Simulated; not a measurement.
# C2H6AlBFN: a spread of methods and bases

How do the results and run time of C2H6AlBFN respond when the settings are drawn wide?

The runs use an electronic-structure code, Gaussian basis; the settings change from run to run.

## 1. The molecule

An earlier PBE0-D4 in a triple-zeta def2 set relaxation fixed the geometry.

12 atoms, charge 0, spin multiplicity 1.

Atoms are counted from 1 here; the program's logs count them from 0.

Bond lengths: N1–C2 1.529 Å, N1–Al6 1.990 Å, N1–H7 1.017 Å, N1–H8 1.013 Å, C2–B3 1.605 Å, C2–Al6 1.915 Å, C2–H9 1.084 Å, B3–C4 1.490 Å, B3–Al6 2.326 Å, B3–H10 1.205 Å, C4–F5 1.365 Å, C4–Al6 2.082 Å, C4–H11 1.106 Å, Al6–H12 1.578 Å. Angles: C2–N1–Al6 64.4°, C2–N1–H7 115.3°, C2–N1–H8 112.9°, Al6–N1–H7 130.8°, Al6–N1–H8 115.6°, H7–N1–H8 109.2°, N1–C2–B3 100.0°, N1–C2–Al6 69.6°, N1–C2–H9 114.5°, B3–C2–Al6 82.2°, B3–C2–H9 123.1°, Al6–C2–H9 150.9°, C2–B3–C4 109.6°, C2–B3–Al6 54.7°, C2–B3–H10 122.6°, C4–B3–Al6 61.6°, C4–B3–H10 123.8°, Al6–B3–H10 138.0° and more.

## 2. wB97X-V/def2-TZVPP

File in.yaml:

```yaml
crystal:
  periodic: [false, false, false]
  atoms:
    - {symbol: N, position_ang: [-0.598306, -0.951899, 1.080388]}
    - {symbol: C, position_ang: [0.492996, 0.115191, 0.994514]}
    - {symbol: B, position_ang: [1.072797, -0.196172, -0.468981]}
    - {symbol: C, position_ang: [0.450447, 0.726443, -1.459989]}
    - {symbol: F, position_ang: [0.429513, 0.541699, -2.812018]}
    - {symbol: Al, position_ang: [-1.045681, 0.649157, -0.013605]}
    - {symbol: H, position_ang: [-0.313823, -1.887782, 0.802962]}
    - {symbol: H, position_ang: [-1.037385, -0.994619, 1.992559]}
    - {symbol: H, position_ang: [1.119924, 0.189216, 1.875137]}
    - {symbol: H, position_ang: [1.571450, -1.254566, -0.759336]}
    - {symbol: H, position_ang: [0.458908, 1.807767, -1.226565]}
    - {symbol: H, position_ang: [-2.523740, 1.200468, 0.028933]}
basis:
  gaussian: {orbitals: def2-TZVPP}
hamiltonian: {xc: {name: wB97X-V}}
```

The run is started by

```sh
$ dft run in.yaml --threads 4 --pin off --events-out ev --progress --plain --max-ram 10444MiB
```

The program printed:

```text
Functional definition: wB97X-V
  name "wB97X-V"
  cite "Mardirossian & Head-Gordon, Phys. Chem. Chem. Phys. 16, 9904 (2014) doi:10.1039/C3CP54374A"
  cite "Becke, J. Chem. Phys. 107, 8554 (1997) doi:10.1063/1.475007"
  cite "Vydrov & Van Voorhis, J. Chem. Phys. 133, 244103 (2010) doi:10.1063/1.3521275"
  parameter omega = 0.3/bohr
  parameter cx = 0.167
  parameter cx1 = 0.603
  parameter cx2 = 1.194
  parameter css0 = 0.556
  parameter css1 = -0.257
  parameter cos0 = 1.219
  parameter cos1 = -1.850
  parameter b = 6.0
  parameter c = 0.01
  exchange = spin_sum(e_x_unif_sr(omega)*poly(b97_u_x, 1 - cx, cx1, cx2)) + cx*exact_x_sr(omega) + exact_x_lr(omega)
  correlation = spin_sum(e_c_pw_same_spin*poly(b97_u_same, css0, css1))
      + integral(e_c_pw_opposite_spin*poly(b97_u_opposite, cos0, cos1)) + vv10(b, c)
1482 factors; their error is unknown
370 factors; integrals over basis functions are off by at most 8.1e-6 eV
mean field evaluation 1: about -13644.3973 eV, gradient 5.2e1 eV
mean field evaluation 2: about -13646.5435 eV, gradient 4.4e1 eV
mean field evaluation 4: about -13650.4611 eV, gradient 2.4e0 eV
mean field evaluation 8: about -13650.4798 eV, gradient 5.5e-2 eV
mean field evaluation 16: about -13650.4812 eV, gradient 2.4e-4 eV
mean field -13650.48123886 eV, -501.6459328997 hartree, gradient 2.6e-5 eV, S^2 0.000000; 0 other end points of the search recorded, 0 dependent functions left out
reference -13650.48123650 eV, -501.6459328129 hartree; 26, 26 occupied and 255, 255 virtual orbitals, 1482 factors
Total energy: -13650.48123650 eV, -501.6459328129 hartree
```

It took 5 s on 4 threads, shared host; peak memory 0.79 GiB.

## 3. PBE/aug-pcseg-2

This run has high accuracy.

Changes to in.yaml since step 2:

```diff
@@ -16,3 +16,4 @@
 basis:
-  gaussian: {orbitals: def2-TZVPP}
-hamiltonian: {xc: {name: wB97X-V}}
+  gaussian: {orbitals: aug-pcseg-2}
+hamiltonian: {xc: {name: PBE}}
+accuracy: high
```

Same command.

The program printed:

```text
Functional definition: PBE
  name "PBE"
  cite "Perdew, Burke & Ernzerhof, Phys. Rev. Lett. 77, 3865 (1996) doi:10.1103/PhysRevLett.77.3865"
  parent pbe
  parameter kappa = 0.804
  parameter beta = 0.06672455060314922
  exchange = pbe_x(kappa = kappa, mu = beta*pi^2/3)
  correlation = pbe_c(beta = beta)
6297 factors; integrals over basis functions are off by at most 3.6e-9 eV
mean field evaluation 1: about -13621.2539 eV, gradient 9.3e1 eV
mean field evaluation 2: about -13468.4378 eV, gradient 2.2e2 eV
mean field evaluation 4: about -13638.8955 eV, gradient 3.3e1 eV
mean field evaluation 8: about -13641.8269 eV, gradient 1.0e0 eV
mean field evaluation 16: about -13641.8276 eV, gradient 5.5e-4 eV
mean field -13641.82758365 eV, -501.3279169362 hartree, gradient 9.2e-9 eV, S^2 0.000000; 0 other end points of the search recorded, 0 dependent functions left out
reference -13641.82759187 eV, -501.3279172385 hartree; 26, 26 occupied and 392, 392 virtual orbitals, 6297 factors
Total energy: -13641.82759187 eV, -501.3279172385 hartree
```

It took 29 s on 4 threads, shared host; peak memory 6.4 GiB.

## 4. B97/def2-SVPD

Options: charge -1, multiplicity 2, high accuracy, the search for lower states set to off.

Changes to in.yaml since step 3:

```diff
@@ -16,4 +16,8 @@
 basis:
-  gaussian: {orbitals: aug-pcseg-2}
-hamiltonian: {xc: {name: PBE}}
+  gaussian: {orbitals: def2-SVPD}
+total_charge: -1
+magnetization: {spin_polarized: true, initial_magnetization: 1}
+hamiltonian: {xc: {name: B97}}
 accuracy: high
+scf: {lower_state_search: off}
+output: {forces: true}
```

Launched as before.

The program printed, shortened:

```text
Functional definition: B97
  name "B97"
  cite "Becke, J. Chem. Phys. 107, 8554 (1997) doi:10.1063/1.475007"
[...]
      + integral(e_c_pw_opposite_spin*poly(b97_u_opposite, cos0, cos1, cos2))
[...]
3581 factors; integrals over basis functions are off by at most 3.9e-9 eV
[...]
mean field -13639.95197216 eV, -501.2589894855 hartree, gradient 4.0e-8 eV, S^2 0.752804; 0 other end points of the search recorded, 0 dependent functions left out
[...]
reference -13639.95197777 eV, -501.2589896915 hartree; 27, 26 occupied and 148, 149 virtual orbitals, 3581 factors
Total energy: -13639.95197777 eV, -501.2589896915 hartree
Atom 0 at    -0.598306    -0.951899     1.080388 Å, force    -0.010440     0.076353    -0.172837 eV/Å
Atom 1 at     0.492996     0.115191     0.994514 Å, force     0.349406    -0.103660    -0.513078 eV/Å
[...]
Atom 4 at     0.429513     0.541699    -2.812018 Å, force     0.002628    -0.172974    -1.213333 eV/Å
Atom 5 at    -1.045681     0.649157    -0.013605 Å, force    -0.246056    -0.030751    -0.221435 eV/Å
Atom 6 at    -0.313823    -1.887782     0.802962 Å, force     0.114683    -0.353036    -0.225008 eV/Å
Atom 7 at    -1.037385    -0.994619     1.992559 Å, force    -0.681878    -0.056299     0.907555 eV/Å
Atom 8 at     1.119924     0.189216     1.875137 Å, force     0.170358     0.016400     0.456413 eV/Å
Atom 9 at     1.571450    -1.254566    -0.759336 Å, force     0.232618    -0.367611    -0.075320 eV/Å
Atom 10 at     0.458908     1.807767    -1.226565 Å, force     0.412687     0.277317    -0.270024 eV/Å
Atom 11 at    -2.523740     1.200468     0.028933 Å, force    -0.300803     0.068244     0.103406 eV/Å
Dipole moment:     0.329575    -0.076110    -0.254861 e Å
Checks for a lower state left out: stability, starts, cluster_reference, orbital_swaps, neighbouring_geometries, increment
```

Wall time 34 s (4 threads, shared host); peak memory 1.1 GiB.

Largest force 1.498 eV/Å, ⟨S²⟩ 0.753.

## 5. HSE06/6-31++G**

Set apart from the defaults: charge +1, multiplicity 2, restricted open-shell orbitals, D3(BJ) dispersion.

Changes to in.yaml since step 4:

```diff
@@ -16,8 +16,6 @@
 basis:
-  gaussian: {orbitals: def2-SVPD}
-total_charge: -1
-magnetization: {spin_polarized: true, initial_magnetization: 1}
-hamiltonian: {xc: {name: B97}}
-accuracy: high
-scf: {lower_state_search: off}
+  gaussian: {orbitals: "6-31++G**"}
+total_charge: 1
+magnetization: {spin_polarized: false, initial_magnetization: 1}
+hamiltonian: {xc: {name: HSE06}, dispersion: d3bj}
 output: {forces: true}
```

The command is unchanged.

The program printed, shortened:

```text
Functional definition: HSE06
  name "HSE06"
  cite "Heyd, Scuseria & Ernzerhof, J. Chem. Phys. 118, 8207 (2003) doi:10.1063/1.1564060"
  cite "Krukau, Vydrov, Izmaylov & Scuseria, J. Chem. Phys. 125, 224106 (2006) doi:10.1063/1.2404663"
  cite "Heyd & Scuseria, J. Chem. Phys. 120, 7274 (2004) doi:10.1063/1.1668634"
  cite "Ernzerhof & Perdew, J. Chem. Phys. 109, 3313 (1998) doi:10.1063/1.476928"
  cite "Perdew, Burke & Ernzerhof, Phys. Rev. Lett. 77, 3865 (1996) doi:10.1103/PhysRevLett.77.3865"
  parent pbe
[...]
  # The whole range is PBE's own exchange, as in plane waves. The composition of these papers is wPBEh.
[...]
1350 factors; integrals over basis functions are off by at most 1.6e-3 eV
152 factors; integrals over basis functions are off by at most 4.6e-7 eV
[...]
Atom 2 at     1.072797    -0.196172    -0.468981 Å, force    -0.471506     1.360031    -0.999940 eV/Å
Atom 3 at     0.450447     0.726443    -1.459989 Å, force     0.063171    -0.087958    -0.689666 eV/Å
Atom 4 at     0.429513     0.541699    -2.812018 Å, force    -0.015722     0.024270     0.897018 eV/Å
Atom 5 at    -1.045681     0.649157    -0.013605 Å, force    -2.157976     0.012577    -2.613698 eV/Å
Atom 6 at    -0.313823    -1.887782     0.802962 Å, force     0.030430    -0.027268    -0.455427 eV/Å
Atom 7 at    -1.037385    -0.994619     1.992559 Å, force    -0.101482    -0.149857     0.369144 eV/Å
Atom 8 at     1.119924     0.189216     1.875137 Å, force    -0.204482     0.558758     0.408584 eV/Å
Atom 9 at     1.571450    -1.254566    -0.759336 Å, force     0.024696    -0.006703     0.501305 eV/Å
Atom 10 at     0.458908     1.807767    -1.226565 Å, force    -0.032808     0.185710    -0.036146 eV/Å
Atom 11 at    -2.523740     1.200468     0.028933 Å, force     0.316138     0.192811     0.273059 eV/Å
Dipole moment:    -0.222854    -0.310332     1.381025 e Å
```

It took 14 s on 4 threads, shared host.

Largest force 4.631 eV/Å.

## 6. B3LYP5/def2-SVPD

Options: multiplicity 3, restricted open-shell orbitals, atoms shaken by 0.03 Å.

File in.yaml:

```yaml
crystal:
  periodic: [false, false, false]
  atoms:
    - {symbol: N, position_ang: [-0.567814, -0.952337, 1.081462]}
    - {symbol: C, position_ang: [0.474464, 0.089476, 1.001332]}
    - {symbol: B, position_ang: [1.079430, -0.183296, -0.449480]}
    - {symbol: C, position_ang: [0.452261, 0.673183, -1.428317]}
    - {symbol: F, position_ang: [0.452556, 0.565445, -2.807463]}
    - {symbol: Al, position_ang: [-0.986488, 0.638422, 0.002034]}
    - {symbol: H, position_ang: [-0.252828, -1.871937, 0.854990]}
    - {symbol: H, position_ang: [-1.030036, -1.031797, 2.009094]}
    - {symbol: H, position_ang: [1.160512, 0.174856, 1.851763]}
    - {symbol: H, position_ang: [1.632277, -1.250127, -0.728067]}
    - {symbol: H, position_ang: [0.426957, 1.842559, -1.231119]}
    - {symbol: H, position_ang: [-2.456326, 1.154162, 0.016880]}
basis:
  gaussian: {orbitals: def2-SVPD}
magnetization: {spin_polarized: false, initial_magnetization: 2}
hamiltonian: {xc: {name: B3LYP5}}
```

The command is unchanged.

The program printed, shortened:

```text
Functional definition: B3LYP5
  name "B3LYP5"
  cite "Stephens, Devlin, Chabalowski & Frisch, J. Phys. Chem. 98, 11623 (1994) doi:10.1021/j100096a001"
  cite "Becke, Phys. Rev. A 38, 3098 (1988) doi:10.1103/PhysRevA.38.3098"
  cite "Lee, Yang & Parr, Phys. Rev. B 37, 785 (1988) doi:10.1103/PhysRevB.37.785"
  cite "Vosko, Wilk & Nusair, Can. J. Phys. 58, 1200 (1980) doi:10.1139/p80-159"
[...]
1479 factors; their error is unknown
[...]
mean field -13634.66786547 eV, -501.0648021462 hartree, gradient 1.5e-5 eV, S^2 2.000000; 8 other end points of the search recorded, 0 dependent functions left out
reference -13634.66820247 eV, -501.0648145308 hartree; 27, 25 occupied and 148, 150 virtual orbitals, 1479 factors
Total energy: -13634.66820247 eV, -501.0648145308 hartree
```

Wall time 16 s (4 threads, shared host); peak memory 0.74 GiB.

[end of part 1 of 2]
